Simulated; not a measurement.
# C2H5F2GaO: single points with varied inputs, part 2 of 2

Gaussian basis; the settings change from run to run.

**7. PBEsol/def2-TZVP**

Options: a grid of angular degree 47, D3(BJ) dispersion.

The input, in.yaml:

```yaml
crystal:
  periodic: [false, false, false]
  atoms:
    - {symbol: C, position_ang: [-0.073934, -1.206717, 0.678222]}
    - {symbol: C, position_ang: [0.993948, -0.258585, 0.185986]}
    - {symbol: O, position_ang: [0.564691, 1.095793, 0.192407]}
    - {symbol: Ga, position_ang: [-0.762439, 1.653609, -0.809653]}
    - {symbol: F, position_ang: [-1.536054, 0.649099, -2.002289]}
    - {symbol: F, position_ang: [-1.347694, 3.276684, -0.677636]}
    - {symbol: H, position_ang: [0.310569, -2.228823, 0.722312]}
    - {symbol: H, position_ang: [-0.936401, -1.209699, 0.003576]}
    - {symbol: H, position_ang: [-0.408537, -0.923039, 1.678466]}
    - {symbol: H, position_ang: [1.866989, -0.295799, 0.844469]}
    - {symbol: H, position_ang: [1.328881, -0.552534, -0.815858]}
basis:
  gaussian: {orbitals: def2-TZVP, final_grid: {core_spheres: 20, valence_spheres: 16, degree: 47}}
hamiltonian: {xc: {name: PBEsol}, dispersion: d3bj}
output: {forces: true}
```

Started as:

```bash
$ dft run in.yaml --threads 4 --pin off --events-out ev --progress --plain --max-ram 10444MiB
```

What it wrote, shortened:

```text
Functional definition: PBEsol
  name "PBEsol"
  cite "Perdew et al., Phys. Rev. Lett. 100, 136406 (2008) doi:10.1103/PhysRevLett.100.136406"
  cite "Perdew, Burke & Ernzerhof, Phys. Rev. Lett. 77, 3865 (1996) doi:10.1103/PhysRevLett.77.3865"
  parent pbesol
[...]
1411 factors; their error is unknown
[...]
mean field -61931.98667452 eV, -2275.9585312803 hartree, gradient 2.2e-5 eV, S^2 0.000000; 0 other end points of the search recorded, 0 dependent functions left out
[...]
reference -61931.98671936 eV, -2275.9585329282 hartree; 37, 37 occupied and 196, 196 virtual orbitals, 1411 factors
Total energy: -61932.06491678 eV, -2275.9614066304 hartree
Atom 0 at    -0.073934    -1.206717     0.678222 Å, force     0.208560     0.180026    -0.074946 eV/Å
Atom 1 at     0.993948    -0.258585     0.185986 Å, force    -0.347596    -0.117887     0.002437 eV/Å
Atom 2 at     0.564691     1.095793     0.192407 Å, force     0.155008     0.245346     0.199968 eV/Å
Atom 3 at    -0.762439     1.653609    -0.809653 Å, force     0.009166    -0.051964     0.028122 eV/Å
Atom 4 at    -1.536054     0.649099    -2.002289 Å, force    -0.122236    -0.153065    -0.185645 eV/Å
Atom 5 at    -1.347694     3.276684    -0.677636 Å, force    -0.065404     0.209643     0.021580 eV/Å
Atom 6 at     0.310569    -2.228823     0.722312 Å, force     0.109681    -0.320274     0.017655 eV/Å
Atom 7 at    -0.936401    -1.209699     0.003576 Å, force    -0.256489     0.016154    -0.223242 eV/Å
Atom 8 at    -0.408537    -0.923039     1.678466 Å, force    -0.098410     0.084775     0.302952 eV/Å
Atom 9 at     1.866989    -0.295799     0.844469 Å, force     0.290448     0.014379     0.228272 eV/Å
Atom 10 at     1.328881    -0.552534    -0.815858 Å, force     0.117272    -0.107132    -0.317153 eV/Å
Dipole moment:     0.282892    -0.429093     0.181344 e Å
```

Run time: 4.6 s. Hardware: 4 threads of Arm Neoverse V1, shared host.

Largest force 0.370 eV/Å, dipole 2.62 D.

**8. PBE0-DH/def2-mTZVPP**

in.yaml: that of step 7 with these lines changed.

```diff
@@ -15,4 +15,4 @@
 basis:
-  gaussian: {orbitals: def2-TZVP, final_grid: {core_spheres: 20, valence_spheres: 16, degree: 47}}
-hamiltonian: {xc: {name: PBEsol}, dispersion: d3bj}
+  gaussian: {orbitals: def2-mTZVPP}
+hamiltonian: {xc: {name: PBE0-DH}}
 output: {forces: true}
```

The command is unchanged.

What it wrote, shortened:

```text
Functional definition: PBE0-DH
  name "PBE0-DH"
  cite "Brémond & Adamo, J. Chem. Phys. 135, 024106 (2011) doi:10.1063/1.3604569"
  cite "Perdew, Burke & Ernzerhof, Phys. Rev. Lett. 77, 3865 (1996) doi:10.1103/PhysRevLett.77.3865"
[...]
1555 factors; integrals over basis functions are off by at most 1.1e-3 eV
[...]
mean field -61995.76550166 eV, -2278.3023599467 hartree, gradient 7.7e-6 eV, S^2 0.000000; 0 other end points of the search recorded, 0 dependent functions left out
14 core orbitals not correlated: weight in the atoms' cores, before any rotation towards them, 1.000 or more for the frozen orbitals, at most 0.000 for the correlated occupied ones
reference -61995.76552096 eV, -2278.3023606562 hartree; 23, 23 occupied and 134, 134 virtual orbitals, 1555 factors
second order -37.84782593 eV of doubles, -0.00000000 eV of singles
[...]
Atom 1 at     0.993948    -0.258585     0.185986 Å, force     0.126051    -0.072020     0.000172 eV/Å
Atom 2 at     0.564691     1.095793     0.192407 Å, force    -0.083723    -0.053747    -0.070811 eV/Å
Atom 3 at    -0.762439     1.653609    -0.809653 Å, force    -0.004683     0.005641    -0.014161 eV/Å
Atom 4 at    -1.536054     0.649099    -2.002289 Å, force     0.045030     0.051609     0.069505 eV/Å
Atom 5 at    -1.347694     3.276684    -0.677636 Å, force     0.030987    -0.071140     0.000551 eV/Å
Atom 6 at     0.310569    -2.228823     0.722312 Å, force    -0.031496     0.109347    -0.007741 eV/Å
Atom 7 at    -0.936401    -1.209699     0.003576 Å, force     0.091582     0.003036     0.063269 eV/Å
Atom 8 at    -0.408537    -0.923039     1.678466 Å, force     0.042298    -0.021170    -0.106414 eV/Å
Atom 9 at     1.866989    -0.295799     0.844469 Å, force    -0.111814     0.011467    -0.074130 eV/Å
Atom 10 at     1.328881    -0.552534    -0.815858 Å, force    -0.047633     0.055562     0.112647 eV/Å
Dipole moment:     0.281380    -0.442166     0.177078 e Å
```

Wall time 11 s (4 threads of Arm Neoverse V1, shared host); peak memory 0.62 GiB.

Largest force 0.145 eV/Å, dipole 2.66 D.

**9. wB97X-V/6-31G**

Options: relativity set to none.

in.yaml: that of step 8 with these lines changed.

```diff
@@ -15,4 +15,4 @@
 basis:
-  gaussian: {orbitals: def2-mTZVPP}
-hamiltonian: {xc: {name: PBE0-DH}}
+  gaussian: {orbitals: 6-31G}
+hamiltonian: {xc: {name: wB97X-V}, pseudopotentials: {relativity: none}}
 output: {forces: true}
```

Same command.

What it wrote, shortened:

```text
Functional definition: wB97X-V
  name "wB97X-V"
  cite "Mardirossian & Head-Gordon, Phys. Chem. Chem. Phys. 16, 9904 (2014) doi:10.1039/C3CP54374A"
  cite "Becke, J. Chem. Phys. 107, 8554 (1997) doi:10.1063/1.475007"
  cite "Vydrov & Van Voorhis, J. Chem. Phys. 133, 244103 (2010) doi:10.1063/1.3521275"
[...]
      + integral(e_c_pw_opposite_spin*poly(b97_u_opposite, cos0, cos1)) + vv10(b, c)
903 factors; integrals over basis functions are off by at most 3.1e-4 eV
315 factors; integrals over basis functions are off by at most 5.8e-6 eV
[...]
mean field -61997.99448646 eV, -2278.3842736274 hartree, gradient 8.3e-5 eV, S^2 0.000000; 0 other end points of the search recorded, 0 dependent functions left out
[...]
reference -61997.99448386 eV, -2278.3842735320 hartree; 37, 37 occupied and 47, 47 virtual orbitals, 903 factors
Total energy: -61997.99448386 eV, -2278.3842735320 hartree
[...]
Atom 1 at     0.993948    -0.258585     0.185986 Å, force     0.931370    -0.874693     0.167999 eV/Å
Atom 2 at     0.564691     1.095793     0.192407 Å, force    -0.540647     0.879621    -0.208520 eV/Å
Atom 3 at    -0.762439     1.653609    -0.809653 Å, force     0.231448     0.138791     0.256911 eV/Å
Atom 4 at    -1.536054     0.649099    -2.002289 Å, force    -0.124951    -0.294489    -0.214599 eV/Å
Atom 5 at    -1.347694     3.276684    -0.677636 Å, force    -0.171655     0.395924     0.030747 eV/Å
Atom 6 at     0.310569    -2.228823     0.722312 Å, force     0.022488    -0.108104     0.010679 eV/Å
Atom 7 at    -0.936401    -1.209699     0.003576 Å, force    -0.136713     0.017044    -0.111635 eV/Å
Atom 8 at    -0.408537    -0.923039     1.678466 Å, force    -0.039159     0.042176     0.116396 eV/Å
Atom 9 at     1.866989    -0.295799     0.844469 Å, force     0.038064    -0.021456     0.006850 eV/Å
Atom 10 at     1.328881    -0.552534    -0.815858 Å, force     0.033129    -0.017786    -0.128528 eV/Å
Dipole moment:     0.281739    -0.526118     0.161511 e Å
```

Wall time 7 s (4 threads of Arm Neoverse V1, shared host).

Largest force 1.289 eV/Å, dipole 2.97 D.

**10. PBE0-DH/6-31G***

in.yaml: that of step 9 with these lines changed.

```diff
@@ -15,4 +15,4 @@
 basis:
-  gaussian: {orbitals: 6-31G}
-hamiltonian: {xc: {name: wB97X-V}, pseudopotentials: {relativity: none}}
+  gaussian: {orbitals: "6-31G*"}
+hamiltonian: {xc: {name: PBE0-DH}}
 output: {forces: true}
```

Same command.

What it wrote, shortened:

```text
Functional definition: PBE0-DH
  name "PBE0-DH"
  cite "Brémond & Adamo, J. Chem. Phys. 135, 024106 (2011) doi:10.1063/1.3604569"
  cite "Perdew, Burke & Ernzerhof, Phys. Rev. Lett. 77, 3865 (1996) doi:10.1103/PhysRevLett.77.3865"
[...]
1140 factors; integrals over basis functions are off by at most 8.8e-4 eV
[...]
mean field -61984.27207196 eV, -2277.8799841959 hartree, gradient 6.3e-6 eV, S^2 0.000000; 0 other end points of the search recorded, 0 dependent functions left out
14 core orbitals not correlated: weight in the atoms' cores, before any rotation towards them, 1.000 or more for the frozen orbitals, at most 0.000 for the correlated occupied ones
reference -61984.27209822 eV, -2277.8799851609 hartree; 23, 23 occupied and 83, 83 virtual orbitals, 1140 factors
second order -34.74432136 eV of doubles, -0.00000000 eV of singles
[...]
Atom 1 at     0.993948    -0.258585     0.185986 Å, force     0.095870     0.017375    -0.026777 eV/Å
Atom 2 at     0.564691     1.095793     0.192407 Å, force     0.033907    -0.064850     0.042989 eV/Å
Atom 3 at    -0.762439     1.653609    -0.809653 Å, force    -0.272516     0.105456    -0.238162 eV/Å
Atom 4 at    -1.536054     0.649099    -2.002289 Å, force     0.149951     0.166750     0.243017 eV/Å
Atom 5 at    -1.347694     3.276684    -0.677636 Å, force     0.118927    -0.306692    -0.008163 eV/Å
Atom 6 at     0.310569    -2.228823     0.722312 Å, force    -0.015992     0.039171     0.003181 eV/Å
Atom 7 at    -0.936401    -1.209699     0.003576 Å, force     0.040465     0.019454     0.020601 eV/Å
Atom 8 at    -0.408537    -0.923039     1.678466 Å, force     0.015123     0.002521    -0.050270 eV/Å
Atom 9 at     1.866989    -0.295799     0.844469 Å, force    -0.076924     0.018658    -0.057888 eV/Å
Atom 10 at     1.328881    -0.552534    -0.815858 Å, force    -0.023620     0.036301     0.058743 eV/Å
Dipole moment:     0.259746    -0.442016     0.157950 e Å
```

Run time: 6.5 s. Hardware: 4 threads of Arm Neoverse V1, shared host.

Largest force 0.377 eV/Å, dipole 2.58 D.

**11. The runs in one table**

```tsv
level	charge	multiplicity	geometry	functions	energy (eV)	time
RPBE/def2-SVPD	0	3	relaxed	187	-61996.670	24 s
HSE06/6-31G*	0	1	relaxed	120	-61992.241	5.5 s
wB97X/aug-cc-pVTZ	1	2	relaxed	404	-62010.113	1.9 min
B3LYP5/pcseg-2	0	1	relaxed	263	-62016.292	23 s
CAM-B3LYP/def2-SVP	0	1	relaxed, point charge	127	-62002.953	2 s
PBEsol/def2-TZVP	0	1	relaxed	233	-61932.065	4.6 s
PBE0-DH/def2-mTZVPP	0	1	relaxed	171	-62000.496	11 s
wB97X-V/6-31G	0	1	relaxed	84	-61997.994	7 s
PBE0-DH/6-31G*	0	1	relaxed	120	-61988.615	6.5 s
```

**12. Outcome**

The summary covers parts 1 to 2.

| quantity | value |
| --- | --- |
| runs | 9 |
| quickest | CAM-B3LYP/def2-SVP, 2 s |
| slowest | wB97X/aug-cc-pVTZ, 1.9 min |
| spread of total energies, same state and geometry | 84.2 eV |
| dipole, same state and geometry | 2.58 to 2.97 D |

In words: Run time spans a factor of 57, from CAM-B3LYP/def2-SVP to wB97X/aug-cc-pVTZ. The jobs differ in tasks and options as well as level. Total energies at one charge and spin differ by 84 eV between levels, so only differences within one level mean anything. At the PBE0-D4/def2-TZVP geometry and in the same state, runs without warnings or point charges leave forces up to 1.29 eV/Å (wB97X-V/6-31G). At that geometry and state the dipole changes by 15 % between the lowest and highest value.
